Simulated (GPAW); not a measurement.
Runs of GPAW 26.7.0 on InSe2. It takes space group P4/nmm (No. 129, tetragonal). The conventional cell has a = 3.895 Å, b = 3.895 Å, c = 9.626 Å, α = 90.00°, β = 90.00°, γ = 90.00°. In (site symmetry 4mm) is surrounded by 4 Se at 2.84 Å. Se (site symmetry -4m2) has 4 Se at 2.75 Å as nearest neighbours. Se (site symmetry 4mm) has 4 In at 2.84 Å as nearest neighbours. The cell comes from a database or a generator and needn't be the stable form of this composition.

```csv
task,level,potentials or basis,cell,k mesh,cutoff (eV),maxiter,band path,band points,optimizer,fmax,gap on the mesh (eV),pressure (GPa),relaxed volume (Å³/atom),largest force (eV/Å)
band structure,PBE,"GPAW PAW data sets (gpaw-data 1.2.1), pw",as given,6 × 6 × 3,600,150,"GXMGZRAZ,XR,MA",80,-,-,-,-0.4,-,0.07
band structure,LDA,"the program's PAW data sets (release 1.2.1) made for this functional, pw",as given,6 × 6 × 3,600,150,"GXMGZRAZ,XR,MA",80,-,-,-,-5.2,-,0.12
relaxation of cell and atoms,PBEsol+D3(BJ)+ATM,"PAW data sets generated in the run's folder for this functional, pw",relaxed,5 × 5 × 2,600,150,-,-,BFGS,0.02 eV/Å,none,0.0,(c),-
relaxation of cell and atoms,PBEsol+D3,"PAW data sets generated in the run's folder for this functional, pw",relaxed,5 × 5 × 2,600,150,-,-,BFGS,0.02 eV/Å,none,-0.1,22.23,0.01
band structure,PBEsol,"PAW data sets generated in the run's folder for this functional, pw",as given,6 × 6 × 3,600,150,"GXMGZRAZ,XR,MA",80,-,-,-,(a),-,0.09
band structure,r2SCAN,"GPAW PAW data sets (gpaw-data 1.2.1), pw",as given,6 × 6 × 3,600,150,"GXMGZRAZ,XR,MA",80,-,-,-,(d),-,0.19
single point,PBEsol,"PAW data sets generated in the run's folder for this functional, pw",as given,7 × 7 × 3,600,150,-,-,-,-,none,-3.5,-,0.15
relaxation of cell and atoms,PBEsol,"PAW data sets generated in the run's folder for this functional, pw",relaxed,5 × 5 × 2,600,150,-,-,BFGS,0.02 eV/Å,none,-0.1,22.64,0.01
relaxation of cell and atoms,PBEsol+D4,"PAW data sets generated in the run's folder for this functional, pw",relaxed,5 × 5 × 2,600,150,-,-,BFGS,0.02 eV/Å,none,0.0,21.97,-
relaxation of cell and atoms,PBEsol+D3(BJ),"PAW data sets generated in the run's folder for this functional, pw",relaxed,5 × 5 × 2,600,150,-,-,BFGS,0.02 eV/Å,none,0.0,21.62,0.01
single point,PBE,"GPAW PAW data sets (gpaw-data 1.2.1), pw",as given,6 × 6 × 3,450,120,-,-,-,-,none,-1.3,-,(b)
```

Alike in all rows: no spin polarisation; smearing fermi-dirac 0.05 eV.

Fill in the values left out.

(a) -3.7; (b) 0.06; (c) 21.74; (d) -2.1.

Caveats: the real-space grid changes only in steps as the cell moves (some runs); pairwise dispersion overbinds metals, which lowers pressure and volume (some runs); the PAW data sets were made with another functional, which shifts forces and pressure a little (some runs); the cutoff is short for stress and forces, so pressures can be off by a GPa or more (some runs).

A k mesh can miss the band edges, and the runs leave out spin-orbit coupling on In, Se.

A gap of «none» marks a metal or a gap under the smearing width.

Not every run made on this cell is shown here.

Timing: 11 timed runs behind this (inputs of 6 atoms) took 19 s to 18 min of wall time each (median 5.4 min), on one thread of various AMD EPYC and Arm Neoverse processors. Of these: PBE single point, 19 s; PBEsol cell relaxation, 4.9 min; PBEsol+D3(BJ) cell relaxation, 5.4 min; PBEsol+D4 cell relaxation, 5.4 min; LDA band structure, 6 min; r2SCAN band structure, 18 min. The times give a sense of scale, and aren't a controlled comparison. The hosts were shared, so the times are rough.
